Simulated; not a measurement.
**Pt: a line through a two-coordinate scan**

Aim: follow the energy of Pt (Im-3m, No. 229; 1 atom in the cell) along one coordinate, length along [111] over the lengths across it, with the other held at volume per atom = 17.02 Å³.

Program: an electronic-structure code. Level of theory: DFT PBEsol, scalar-relativistic, plane waves, PAW. These are calculated values, not measurements.

21 further runs of the same task are left out: 21 set aside as unsound or not needed.

## (1) The system as given

Symmetry: Im-3m, No. 229, cubic system. The conventional cell has a = 3.121 Å, b = 3.121 Å, c = 3.121 Å, α = 90.00°, β = 90.00°, γ = 90.00°. Pt (site symmetry m-3m) has 8 Pt at 2.70 Å as nearest neighbours.

Coordinates:

```xyz
1
Lattice="-1.5604 1.5604 1.5604 1.5604 -1.5604 1.5604 1.5604 1.5604 -1.5604" Properties=species:S:1:pos:R:3 pbc="T T T"
Pt    0.0000    0.0000    0.0000
```

It goes back to an entry of the Materials Project, which need not be the stable form.

It is the result of an earlier relaxation at this level (volume 15.20 Å³/atom; gap on the mesh: none (metal)).

## (2) Plan of the line

The energy is mapped over volume and the cell's shape.

The axes are (1) volume per atom: 7 values from 13.38 to 17.02 Å³; (2) length along [111] over the lengths across it, relative to the cubic cell: 9 values from 0.452 to 2.211.

Nothing else is relaxed (symmetry fixes all fractional coordinates). Energies count from the relaxed crystal. Points are written as (first, second).

## (3) Grid point (17.02 Å³, 0.452)

File input.yaml:

```yaml
crystal:
  lattice:
    - [-2.4965118718, 1.7256803178, 1.7256803178]
    - [1.7256803178, -2.4965118718, 1.7256803178]
    - [1.7256803178, 1.7256803178, -2.4965118718]
  atoms:
    - { symbol: Pt, position: [0.0, 0.0, 0.0] }
basis:
  ecutwfc: 420
kpoints:
  mp_grid: { grid: [22, 22, 22] }
hamiltonian:
  xc: pbesol
  pseudopotentials: { kind: paw, paw: { folder: soft_1 } }
scf:
  occupations: { method: gaussian, width: 0.15 }
output:
  forces: true
  stress: true
  eigenvalues: true
```

On the command line:

```sh
dft run input.yaml --threads 1 --pin off --max-ram 2048MiB --backend cpu --events-out ev --progress --plain --runs-dir out
```

Log, cut to the lines that bear on the results:

```text
Warning: <dir> the record states the generating functional pbe (its physics header spells it `PBE`), which answers neither for hamiltonian.xc's functional nor for the pbesol family's — results may be inconsistent (PPs are generated against a specific XC)
Warning: RAYON_NUM_THREADS=1 ignored (pool sized by the plan → 1); use --threads N
[...]
Pseudopotentials: kind: paw
Pseudopotential: Pt, paw, valence charge 18, recommended cutoff 420 eV (normal), <dir>
Functional definition: PBEsol
[...]
Crystal: 1 atoms, lattice volume = 17.022 Å³
Basis set: ecut = 420 eV, 325 PW (Γ), FFT grids on a1+a2+a3, a2, a3, exchange–correlation on 36×48×48 points (8 copies of the dense FFT grid, shifted against one another)
Bands: 13, of which v1, the nominal top of the filled ones, is band 9 counted from 1 (8 counted from 0)
Symmetry: 12 space group operations
Space group: R-3m (ITA 166), of the structure as read, at distance tolerance 2.6e-5 Å
k-points: 1024 of 10648
[...]
SCF iter   1: F=—  HF=-12366.710917 eV  |F-HF|=—  |Δ(HF+E_count)|=         —  Δρ=6.77e-2  dr2=4.87e-1  ethr=3.10e-3  ⟨swp⟩=5.8  Hψ=83732  notcnv=0
[...]
SCF iter   7: F=-12366.702390 eV  HF=-12366.702390 eV  |F-HF|=2.55e-11  |Δ(HF+E_count)|=   1.50e-9  Δρ=1.86e-6  dr2=2.43e-10  ethr=4.01e-10  ⟨swp⟩=2.0  Hψ=48577  notcnv=0
[...]
SCF converged after 7 iterations
Free energy (F): -12366.702390 eV
[...]
E sigma→0 (E₀):  -12366.700955 eV
Entropy (-TS):   -0.002869 eV (-2.869 meV/atom)
Fermi energy:    21.621711 eV
[...]
--- Forces (eV/Å), atoms counted from 1 ---
  atom   1  Pt     0.00000000     0.00000000    -0.00000000
[...]
--- Stress (GPa, compression-positive) ---
      434.527356     429.539441     429.539441
      429.539441     434.527356     429.539441
      429.539441     429.539441     434.527356
  P = ⅓ Tr σ = 434.5274 GPa (4345.274 kbar)
--- Band table (eV; the first three rows and the last of 1024) ---
  k-point 0: bands = ["-83.5613", "-36.0732", "-36.0732", "-28.7137", "3.2738", "11.4206", "12.9194", "12.9194", "27.3592", "27.3592", "29.9929", "30.7812", "30.7812"]
[...]
```

Run time: 10 s. Hardware: 1 thread of Intel Xeon Platinum 8488C (Sapphire Rapids), shared host; peak memory 0.54 GiB.

On the map this point reads 18575 meV/atom.

## (4) Variant: ecutwfc 500 eV, occupations.method cold, occupations.width 0.05

input.yaml: that of step 3 with these lines changed.

```diff
@@ -8,3 +8,3 @@
 basis:
-  ecutwfc: 420
+  ecutwfc: "500 eV"
 kpoints:
@@ -15,6 +15,6 @@
 scf:
-  occupations: { method: gaussian, width: 0.15 }
+  occupations: { method: cold, width: 0.05 }
 output:
   forces: true
+  eigenvalues: true
   stress: true
-  eigenvalues: true
```

On the command line:

```sh
dft run input.yaml --threads 1 --pin off --max-ram 2048MiB --backend cpu --events-out ev --progress --plain --runs-dir out
```

Log, cut to the lines that bear on the results:

```text
Warning: <dir> the record states the generating functional pbe (its physics header spells it `PBE`), which answers neither for hamiltonian.xc's functional nor for the pbesol family's — results may be inconsistent (PPs are generated against a specific XC)
Warning: RAYON_NUM_THREADS=1 ignored (pool sized by the plan → 1); use --threads N
[...]
[... 3 set-up lines as earlier in the session ...]
[...]
Crystal: 1 atoms, lattice volume = 17.022 Å³
Basis set: ecut = 500 eV, 441 PW (Γ), FFT grids on a1+a2+a3, a2, a3, exchange–correlation on 40×54×54 points (8 copies of the dense FFT grid, shifted against one another)
Bands: 13, of which v1, the nominal top of the filled ones, is band 9 counted from 1 (8 counted from 0)
[... 2 set-up lines as earlier in the session ...]
k-points: 1024 of 10648
[...]
SCF iter   1: F=—  HF=-12366.716621 eV  |F-HF|=—  |Δ(HF+E_count)|=         —  Δρ=6.73e-2  dr2=4.86e-1  ethr=3.10e-3  ⟨swp⟩=6.3  Hψ=87411  notcnv=0
[...]
SCF iter   7: F=-12366.708725 eV  HF=-12366.708725 eV  |F-HF|=1.09e-11  |Δ(HF+E_count)|=   4.74e-9  S|Δr|=    0.00e0  Δρ=2.00e-6  dr2=3.16e-10  ethr=5.38e-10  ⟨swp⟩=2.1  Hψ=48404  notcnv=0
[...]
SCF converged after 7 iterations
Stability not checked: this state was not tested for a lower state beside it, because cold or Methfessel-Paxton smearing, or corrected tetrahedra, fill the levels in a way that the test cannot read (fill_not_monotonic; see scf.lower_state_search)
Free energy (F): -12366.708725 eV
[...]
E sigma→0 (E₀):  -12366.708698 eV
Entropy (-TS):   -0.000083 eV (-0.083 meV/atom)
Fermi energy:    21.626581 eV
[...]
--- Forces (eV/Å), atoms counted from 1 ---
  atom   1  Pt    -0.00000000     0.00000000     0.00000000
[...]
--- Stress (GPa, compression-positive) ---
      434.408559     429.395346     429.395346
      429.395346     434.408559     429.395346
      429.395346     429.395346     434.408559
  P = ⅓ Tr σ = 434.4086 GPa (4344.086 kbar)
--- Band table (eV; the first three rows and the last of 1024) ---
  k-point 0: bands = ["-83.5653", "-36.0757", "-36.0757", "-28.7149", "3.2738", "11.4202", "12.9182", "12.9182", "27.3585", "27.3585", "29.9922", "30.7798", "30.7798"]
[...]
```

It took 13 s on 1 thread of Intel Xeon Platinum 8488C (Sapphire Rapids), shared host; peak memory 0.59 GiB.

```csv
run,ending,energy change,pressure (GPa),gap (eV),force (eV/Å),cycles,time
step 3,converged,0,434.5,0.00,0.00,7,10 s
variant,converged,-7.7 meV/atom (σ→0),434.4,0.00,0.00,7,13 s
```

Changing the cutoff and smearing moves the energy by -7.7 meV/atom (σ→0 values). More than one kind of setting changed, and this run alone doesn't tell their shares apart.

## (5) Point (17.02 Å³, 0.551)

File input.yaml:

```yaml
crystal:
  lattice:
    - [-2.2714891583, 1.6806450884, 1.6806450884]
    - [1.6806450884, -2.2714891583, 1.6806450884]
    - [1.6806450884, 1.6806450884, -2.2714891583]
  atoms:
    - { symbol: Pt, position: [0.0, 0.0, 0.0] }
basis:
  ecutwfc: 420
kpoints:
  mp_grid: { grid: [22, 22, 22] }
hamiltonian:
  xc: pbesol
  pseudopotentials: { kind: paw, paw: { folder: soft_1 } }
scf:
  occupations: { method: gaussian, width: 0.15 }
output:
  forces: true
  stress: true
  eigenvalues: true
  write_density: true
  write_potential: true
  elf: true
  volumetric_format: npy
```

On the command line:

```sh
dft run input.yaml --threads 1 --pin off --max-ram 2048MiB --backend cpu --events-out ev --progress --plain --runs-dir out
```

Log, cut to the lines that bear on the results:

```text
[...]
SCF converged after 6 iterations
Free energy (F): -12378.568118 eV
[...]
E sigma→0 (E₀):  -12378.564910 eV
Entropy (-TS):   -0.006415 eV (-6.415 meV/atom)
Fermi energy:    20.645598 eV
[...]
--- Forces (eV/Å), atoms counted from 1 ---
  atom   1  Pt     0.00000000     0.00000000     0.00000000
[...]
--- Stress (GPa, compression-positive) ---
      170.494352     167.796634     167.796634
      167.796634     170.494352     167.796634
      167.796634     167.796634     170.494352
  P = ⅓ Tr σ = 170.4944 GPa (1704.944 kbar)
--- Band table (eV; the first three rows and the last of 1024) ---
  k-point 0: bands = ["-80.3294", "-33.7851", "-33.7851", "-31.4507", "7.0971", "11.3362", "15.0428", "15.0428", "23.2705", "23.2705", "31.3414", "32.6807", "32.6807"]
[...]
```

Run time: 13 s. Hardware: 1 thread of Intel Xeon Platinum 8488C (Sapphire Rapids), shared host; peak memory 0.52 GiB.

Axes a, b and c in the maps are those of this run's conventional cell (a, b, c = 5.589, 5.589, 1.888 Å).

Density in a lattice plane of the grid's cell (edges 5.59 and 1.89 Å, at 0.000 of the third edge), which holds Pt.

Ten even steps from ' ' (0.10 e/Å³) to '@' (12.11 e/Å³):
```
%%##==::                                  ::==##
==--::                                      ::--
......                                      ....
==--::                                      ::--
%%##==::                                  ::==##
@@%%**--..                              ..--**%%
```
Columns run along the first of these edges and rows up along the second, over one cell in 24 and 6 even steps from the bottom left corner. Atoms in the plane (fractional): Pt at (0.00, 0.00).

ELF in the same plane.

Values, 6 rows by 12 columns:
```
0.59 0.53 0.38 0.22 0.10 0.12 0.14 0.12 0.10 0.22 0.38 0.53
0.49 0.42 0.30 0.18 0.10 0.14 0.15 0.14 0.10 0.18 0.30 0.42
0.33 0.32 0.31 0.16 0.10 0.14 0.16 0.14 0.10 0.16 0.31 0.32
0.49 0.42 0.30 0.18 0.10 0.14 0.15 0.14 0.10 0.18 0.30 0.42
0.59 0.53 0.38 0.22 0.10 0.12 0.14 0.12 0.10 0.22 0.38 0.53
0.66 0.58 0.45 0.25 0.10 0.11 0.12 0.11 0.10 0.25 0.45 0.58
```
Columns run along the first of these edges and rows up along the second, over one cell in 12 and 6 even steps from the bottom left corner. Atoms in the plane (fractional): Pt at (0.00, 0.00).

Both are smooth fields of the valence electrons: close to the nuclei they are not physical.

On the map this point reads 6709 meV/atom.

[end of part 1 of 2]
